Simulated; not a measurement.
# WSi (singlet): the correlation ladder at distance W1–Si2 = 2.160 Å, def2-SVP, part 2 of 2

Gaussian basis; def2-SVP, core rule «outside noble gas», up to 9 orbitals frozen.

## (8) CCSDTQ on RHF

Contents of in.yaml:

```yaml
crystal:
  periodic: [false, false, false]
  atoms:
    - {symbol: W, position_ang: [0.000000, 0.000000, 0.000000]}
    - {symbol: Si, position_ang: [0.000000, 0.000000, 2.160414]}
basis:
  gaussian: {orbitals: def2-SVP}
magnetization: {spin_polarized: false}
correlation: {method: ccsdtq, electrons: outside_noble_gas}
```

Run with:

```console
> dft run in.yaml --threads 2 --pin off --events-out ev --progress --plain --max-ram 24576MiB --backend cuda --devices 0, --max-vram 18GiB
```

The log of the run (excerpt; [...] marks lines left out):

```text
Functional definition: HF
  name "HF"
  cite "Fock, Z. Phys. 61, 126 (1930) doi:10.1007/BF01340294"
  parent pbe
[...]
827 factors; integrals over basis functions are off by at most 1.9e-7 eV
[...]
mean field -9659.55944867 eV, -354.9822622541 hartree, gradient 6.5e-6 eV, S^2 0.000000; 15 other end points of the search recorded, 0 dependent functions left out; unrestricted orbitals would lower it
determinant -9659.55944867 eV, -354.9822622541 hartree, with singles and doubles -9666.96050944 eV, -355.2542462206 hartree
determinant -9659.11088885 eV, -354.9657779847 hartree, with singles and doubles -9666.26634215 eV, -355.2287360432 hartree
determinant -9658.20633804 eV, -354.9325363557 hartree, with singles and doubles -9664.59021787 eV, -355.1671396123 hartree
determinant -9658.10897866 eV, -354.9289584642 hartree, with singles and doubles -9664.57259226 eV, -355.1664918830 hartree
unrestricted determinant -9661.17289201 eV, -355.0415552033 hartree, S^2 2.3545
9 core orbitals not correlated: weight in the atoms' cores, before any rotation towards them, 0.998 or more for the frozen orbitals, at most 0.001 for the correlated occupied ones
reference -9659.55944867 eV, -354.9822622541 hartree; 5, 5 occupied and 36, 36 virtual orbitals, 827 factors
second order -7.43539276 eV of doubles, -0.00000000 eV of singles
cycle   1  -6.60441579 eV  change    8.3e-1 eV  update   2.1e-1
[...]
cycle  34  -8.35538862 eV  change    6.1e-7 eV  update   9.5e-7
Total energy: -9667.91483729 eV, -355.2893171222 hartree
```

It took 33 s on 1 × H100 (card shared with other runs) with 2 threads of AMD EPYC 7R13, shared host; peak host memory 0.82 GiB.

From the report: correlation -8.3554 eV; T1 0.041; largest double amplitude 0.28.

## (9) CASSCF and MRCISD+Q, 2 electrons in 2 orbitals

Edit in.yaml of step 8 so:

```diff
@@ -7,3 +7,2 @@
   gaussian: {orbitals: def2-SVP}
-magnetization: {spin_polarized: false}
-correlation: {method: ccsdtq, electrons: outside_noble_gas}
+correlation: {method: fic_mrcisd_q, electrons: outside_noble_gas, active_space: {window: {electrons: 2, orbitals: 2}}}
```

Run with:

```console
> dft run in.yaml --threads 1 --pin off --events-out ev --progress --plain --max-ram 8192MiB --backend cpu
```

The log of the run (excerpt; [...] marks lines left out):

```text
Functional definition: HF
  name "HF"
  cite "Fock, Z. Phys. 61, 126 (1930) doi:10.1007/BF01340294"
  parent pbe
[...]
483 factors; integrals over basis functions are off by at most 7.1e-4 eV
[...]
mean field -9659.55942256 eV, -354.9822612944 hartree, gradient 6.7e-6 eV, S^2 0.000000; 15 other end points of the search recorded, 0 dependent functions left out; unrestricted orbitals would lower it
reference -9659.55942256 eV, -354.9822612944 hartree; 14, 14 occupied and 36, 36 virtual orbitals, 483 factors
state -9660.23503103 eV, -355.0070894477 hartree
contracted CI cycle   1: correlation 0.00000000 eV, 0.0000000000 hartree, residual 1.70e1 eV
contracted CI cycle   2: correlation -5.40130649 eV, -0.1984943525 hartree, residual 3.80e0 eV
contracted CI cycle   3: correlation -5.78668931 eV, -0.2126569099 hartree, residual 1.27e0 eV
[...]
contracted CI cycle   6: correlation -5.87424756 eV, -0.2158746162 hartree, residual 1.69e-1 eV
contracted CI cycle   7: correlation -5.87535841 eV, -0.2159154389 hartree, residual 9.36e-2 eV
contracted CI cycle   8: correlation -5.87565787 eV, -0.2159264440 hartree, residual 4.65e-2 eV
contracted CI cycle   9: correlation -5.87573138 eV, -0.2159291454 hartree, residual 2.23e-2 eV
contracted CI cycle  10: correlation -5.87574796 eV, -0.2159297548 hartree, residual 1.12e-2 eV
contracted CI cycle  11: correlation -5.87575276 eV, -0.2159299311 hartree, residual 5.95e-3 eV
contracted CI cycle  12: correlation -5.87575421 eV, -0.2159299846 hartree, residual 2.95e-3 eV
contracted CI cycle  13: correlation -5.87575450 eV, -0.2159299952 hartree, residual 1.16e-3 eV
state -9659.63210885 eV, -354.9849324664 hartree; corrected -9666.51369547 eV, -355.2378261103 hartree
state -9660.23503103 eV, -355.0070894477 hartree; corrected -9667.13678091 eV, -355.2607240779 hartree
Total energy: -9667.13678091 eV, -355.2607240779 hartree
```

It took 12 s on 1 thread of AMD EPYC 7R13, shared host.

From the report: 4 determinants; active occupations 1.85, 0.15.

## (10) CASSCF and NEVPT2, 2 electrons in 2 orbitals

Contents of in.yaml:

```yaml
crystal:
  periodic: [false, false, false]
  atoms:
    - {symbol: W, position_ang: [0.000000, 0.000000, 0.000000]}
    - {symbol: Si, position_ang: [0.000000, 0.000000, 2.160414]}
basis:
  gaussian: {orbitals: def2-SVP}
correlation: {method: sc_nevpt2, electrons: outside_noble_gas, active_space: {window: {electrons: 2, orbitals: 2}}}
```

Launched as before.

The log of the run (excerpt; [...] marks lines left out):

```text
Functional definition: HF
  name "HF"
  cite "Fock, Z. Phys. 61, 126 (1930) doi:10.1007/BF01340294"
  parent pbe
[...]
483 factors; integrals over basis functions are off by at most 7.1e-4 eV
[...]
mean field -9659.55942256 eV, -354.9822612944 hartree, gradient 6.7e-6 eV, S^2 0.000000; 15 other end points of the search recorded, 0 dependent functions left out; unrestricted orbitals would lower it
reference -9659.55942256 eV, -354.9822612944 hartree; 14, 14 occupied and 36, 36 virtual orbitals, 483 factors
state -9660.23503103 eV, -355.0070894477 hartree
state -9660.23503103 eV, -355.0070894477 hartree; corrected -9666.65182666 eV, -355.2429023379 hartree
state -9659.63210885 eV, -354.9849324664 hartree
state -9659.63210885 eV, -354.9849324664 hartree; corrected -9666.26005254 eV, -355.2285049043 hartree
state -9660.23503103 eV, -355.0070894477 hartree; corrected -9666.65182666 eV, -355.2429023379 hartree
Total energy: -9666.65182666 eV, -355.2429023379 hartree
```

It took 10 s on 1 thread of AMD EPYC 7R13, shared host.

From the report: 4 determinants; active occupations 1.85, 0.15.

## (11) CASSCF and MRCISD+Q, 10 electrons in 10 orbitals

Contents of in.yaml:

```yaml
crystal:
  periodic: [false, false, false]
  atoms:
    - {symbol: W, position_ang: [0.000000, 0.000000, 0.000000]}
    - {symbol: Si, position_ang: [0.000000, 0.000000, 2.160414]}
basis:
  gaussian: {orbitals: def2-SVP}
correlation: {method: fic_mrcisd_q, electrons: outside_noble_gas, active_space: {window: {electrons: 10, orbitals: 10}, shells: [{species: Si, l: s, shell: 3}, {species: Si, l: p, shell: 3}, {species: W, l: s, shell: 6}, {species: W, l: d, shell: 5}]}}
```

Run with:

```console
> dft run in.yaml --threads 2 --pin off --events-out ev --progress --plain --max-ram 24576MiB --backend cuda --devices 0, --max-vram 18GiB
```

The log of the run (excerpt; [...] marks lines left out):

```text
Functional definition: HF
  name "HF"
  cite "Fock, Z. Phys. 61, 126 (1930) doi:10.1007/BF01340294"
  parent pbe
[...]
827 factors; integrals over basis functions are off by at most 1.9e-7 eV
[...]
mean field -9659.55944867 eV, -354.9822622541 hartree, gradient 6.5e-6 eV, S^2 0.000000; 14 other end points of the search recorded, 0 dependent functions left out; unrestricted orbitals would lower it
reference -9659.55944867 eV, -354.9822622541 hartree; 14, 14 occupied and 36, 36 virtual orbitals, 827 factors
state -9663.59073731 eV, -355.1304093792 hartree
contracted CI cycle   1: correlation 0.00000000 eV, 0.0000000000 hartree, residual 1.44e1 eV
contracted CI cycle   2: correlation -3.77011239 eV, -0.1385490748 hartree, residual 2.86e0 eV
contracted CI cycle   3: correlation -3.93795401 eV, -0.1447171407 hartree, residual 6.56e-1 eV
contracted CI cycle   4: correlation -3.94735226 eV, -0.1450625199 hartree, residual 1.78e-1 eV
contracted CI cycle   5: correlation -3.94804690 eV, -0.1450880475 hartree, residual 4.97e-2 eV
contracted CI cycle   6: correlation -3.94810357 eV, -0.1450901302 hartree, residual 1.48e-2 eV
contracted CI cycle   7: correlation -3.94810835 eV, -0.1450903058 hartree, residual 4.22e-3 eV
contracted CI cycle   8: correlation -3.94810873 eV, -0.1450903199 hartree, residual 1.25e-3 eV
state -9663.59073731 eV, -355.1304093792 hartree; corrected -9667.90071651 eV, -355.2887981931 hartree
Total energy: -9667.90071651 eV, -355.2887981931 hartree
Checks for a lower state left out: starts, orbital_swaps
```

Run time: 23 s. Hardware: 1 × H100 (card shared with other runs) with 2 threads of AMD EPYC 7R13, shared host; peak host memory 0.86 GiB.

From the report: 15,912 determinants; active occupations 1.99, 1.93, 1.87, 1.87, 1.36, 0.35, 0.35, 0.10, 0.10, 0.07.

## (12) CASSCF and NEVPT4(SD), 10 electrons in 10 orbitals

Contents of in.yaml:

```yaml
crystal:
  periodic: [false, false, false]
  atoms:
    - {symbol: W, position_ang: [0.000000, 0.000000, 0.000000]}
    - {symbol: Si, position_ang: [0.000000, 0.000000, 2.160414]}
basis:
  gaussian: {orbitals: def2-SVP}
correlation: {method: fic_nevpt4_sd, electrons: outside_noble_gas, active_space: {window: {electrons: 10, orbitals: 10}, shells: [{species: Si, l: s, shell: 3}, {species: Si, l: p, shell: 3}, {species: W, l: s, shell: 6}, {species: W, l: d, shell: 5}]}}
```

Launched as before.

The log of the run (excerpt; [...] marks lines left out):

```text
Functional definition: HF
  name "HF"
  cite "Fock, Z. Phys. 61, 126 (1930) doi:10.1007/BF01340294"
  parent pbe
[...]
827 factors; integrals over basis functions are off by at most 1.9e-7 eV
[...]
mean field -9659.55944867 eV, -354.9822622541 hartree, gradient 6.5e-6 eV, S^2 0.000000; 14 other end points of the search recorded, 0 dependent functions left out; unrestricted orbitals would lower it
reference -9659.55944867 eV, -354.9822622541 hartree; 14, 14 occupied and 36, 36 virtual orbitals, 827 factors
state -9663.59073731 eV, -355.1304093792 hartree
state -9663.59073731 eV, -355.1304093792 hartree; corrected -9667.82280540 eV, -355.2859350128 hartree
Total energy: -9667.82280540 eV, -355.2859350128 hartree
Checks for a lower state left out: starts, orbital_swaps
```

It took 21 s on 1 × H100 (card shared with other runs) with 2 threads of AMD EPYC 7R13, shared host; peak host memory 0.86 GiB.

From the report: 15,912 determinants; active occupations 1.99, 1.93, 1.87, 1.87, 1.36, 0.35, 0.35, 0.10, 0.10, 0.07.

## (13) CASSCF and NEVPT2, 10 electrons in 10 orbitals

Contents of in.yaml:

```yaml
crystal:
  periodic: [false, false, false]
  atoms:
    - {symbol: W, position_ang: [0.000000, 0.000000, 0.000000]}
    - {symbol: Si, position_ang: [0.000000, 0.000000, 2.160414]}
basis:
  gaussian: {orbitals: def2-SVP}
correlation: {method: sc_nevpt2, electrons: outside_noble_gas, active_space: {window: {electrons: 10, orbitals: 10}, shells: [{species: Si, l: s, shell: 3}, {species: Si, l: p, shell: 3}, {species: W, l: s, shell: 6}, {species: W, l: d, shell: 5}]}}
```

Run with:

```console
> dft run in.yaml --threads 1 --pin off --events-out ev --progress --plain --max-ram 8192MiB --backend cpu
```

The log of the run (excerpt; [...] marks lines left out):

```text
Functional definition: HF
  name "HF"
  cite "Fock, Z. Phys. 61, 126 (1930) doi:10.1007/BF01340294"
  parent pbe
[...]
827 factors; integrals over basis functions are off by at most 1.9e-7 eV
[...]
mean field -9659.55944867 eV, -354.9822622541 hartree, gradient 6.5e-6 eV, S^2 0.000000; 15 other end points of the search recorded, 0 dependent functions left out; unrestricted orbitals would lower it
reference -9659.55944867 eV, -354.9822622541 hartree; 14, 14 occupied and 36, 36 virtual orbitals, 827 factors
state -9663.59073731 eV, -355.1304093792 hartree
state -9663.59073731 eV, -355.1304093792 hartree; corrected -9667.02717536 eV, -355.2566961480 hartree
Total energy: -9667.02717536 eV, -355.2566961480 hartree
Checks for a lower state left out: starts, orbital_swaps
```

Run time: 17 s. Hardware: 1 thread of AMD EPYC 7R13, shared host.

From the report: 15,912 determinants; active occupations 1.99, 1.93, 1.87, 1.87, 1.36, 0.35, 0.35, 0.10, 0.10, 0.07.

## (14) Natural occupations

Natural occupations of the CASSCF valence state about the gap (report; correlated orbitals 1 to 10): 1.987, 1.931, 1.875, 1.875, 1.361, 0.346, 0.346, 0.104, 0.104, 0.072. The count of effectively unpaired electrons, Σ n²(2 − n)², is 1.64; a single determinant of this spin has 0.

## (15) The ladder

No level here is safe as a reference; RCCSDT(Q) serves as a yardstick only. Rows without a time come out of other runs: HF, MP2 and CCSD of CCSD(T), CCSDT of CCSDT(Q), CASSCF and MRCISD of the multireference runs.

Differences are taken before rounding.

```csv
method,energy from the lowest RHF (meV),from RCCSDT(Q) (meV),time
RHF,0.0,+8402.0,
RMP2,-7435.4,+966.6,
UMP2,-6457.3,+1944.7,
RCCSD,-7439.0,+963.0,
UCCSD,-7903.7,+498.2,
RCCSD(T),-8169.0,+233.0,12 s
UCCSD(T),-8368.4,+33.6,50 s
RCCSDT,-8227.4,+174.6,
UCCSDT,-8529.1,-127.1,
RCCSDT(Q),-8402.0,0,22 s
UCCSDT(Q),-8647.9,-246.0,2 min
RCCSDTQ,-8355.4,+46.6,33 s (GPU)
CASSCF pair,-675.6,+7726.4,
NEVPT2 pair,-7092.4,+1309.6,10 s
MRCISD pair,-6533.6,+1868.4,
MRCISD+Q pair,-7577.4,+824.6,12 s
CASSCF valence,-4031.3,+4370.7,
NEVPT2 valence,-7467.8,+934.2,17 s
NEVPT4(SD) valence,-8263.4,+138.6,21 s (GPU)
MRCISD valence,-7979.4,+422.6,
MRCISD+Q valence,-8341.3,+60.7,23 s (GPU)
```

Some runs used a GPU and others CPU threads alone; cost is compared among the CPU runs only.

Among the levels timed on like hardware and quicker than the yardstick, those that no quicker one beats, quickest first: NEVPT2 pair (10 s, +1309.6 meV); RCCSD(T) (12 s, +233.0 meV).

Not comparable, so not listed: CISD (they don't share determinant, frozen orbitals or solution with the rows shown, or repeat one).

Left out of the table: UHF (another determinant or state than the rows shown).

The program flags UCCSD(T), UCCSDT(Q) as in doubt (see the logs), so those rows may rest on another solution; read them beside their warnings.

## (16) What came out

This closing draws on all 2 parts.

```
                      quantity        value
RCCSDT(Q) below the RHF energy   -8.4020 eV
           RMP2 from RCCSDT(Q)   +966.6 meV
           UMP2 from RCCSDT(Q)  +1944.7 meV
          RCCSD from RCCSDT(Q)   +963.0 meV
       RCCSD(T) from RCCSDT(Q)   +233.0 meV
       UCCSD(T) from RCCSDT(Q)    +33.6 meV
      UCCSDT(Q) from RCCSDT(Q)   -246.0 meV
    NEVPT2 pair from RCCSDT(Q)  +1309.6 meV
  MRCISD+Q pair from RCCSDT(Q)   +824.6 meV
 NEVPT2 valence from RCCSDT(Q)   +934.2 meV
                 T1 diagnostic        0.037
effectively unpaired electrons         1.64
```

RCCSD(T) misses by +233.0 meV, 2.8 % of the correlation energy. CCSD(T) misses by +233.0 meV on the restricted determinant and by +33.6 meV on the unrestricted one; the two need not hold the same state or core. The occupations show strong static correlation (1.6 unpaired electrons where one determinant has 0). Coupled cluster took another determinant than the lowest Hartree-Fock one. Warnings: restricted reference is unstable; spin contamination; coupled cluster took another determinant than the lowest; large T1 diagnostic.
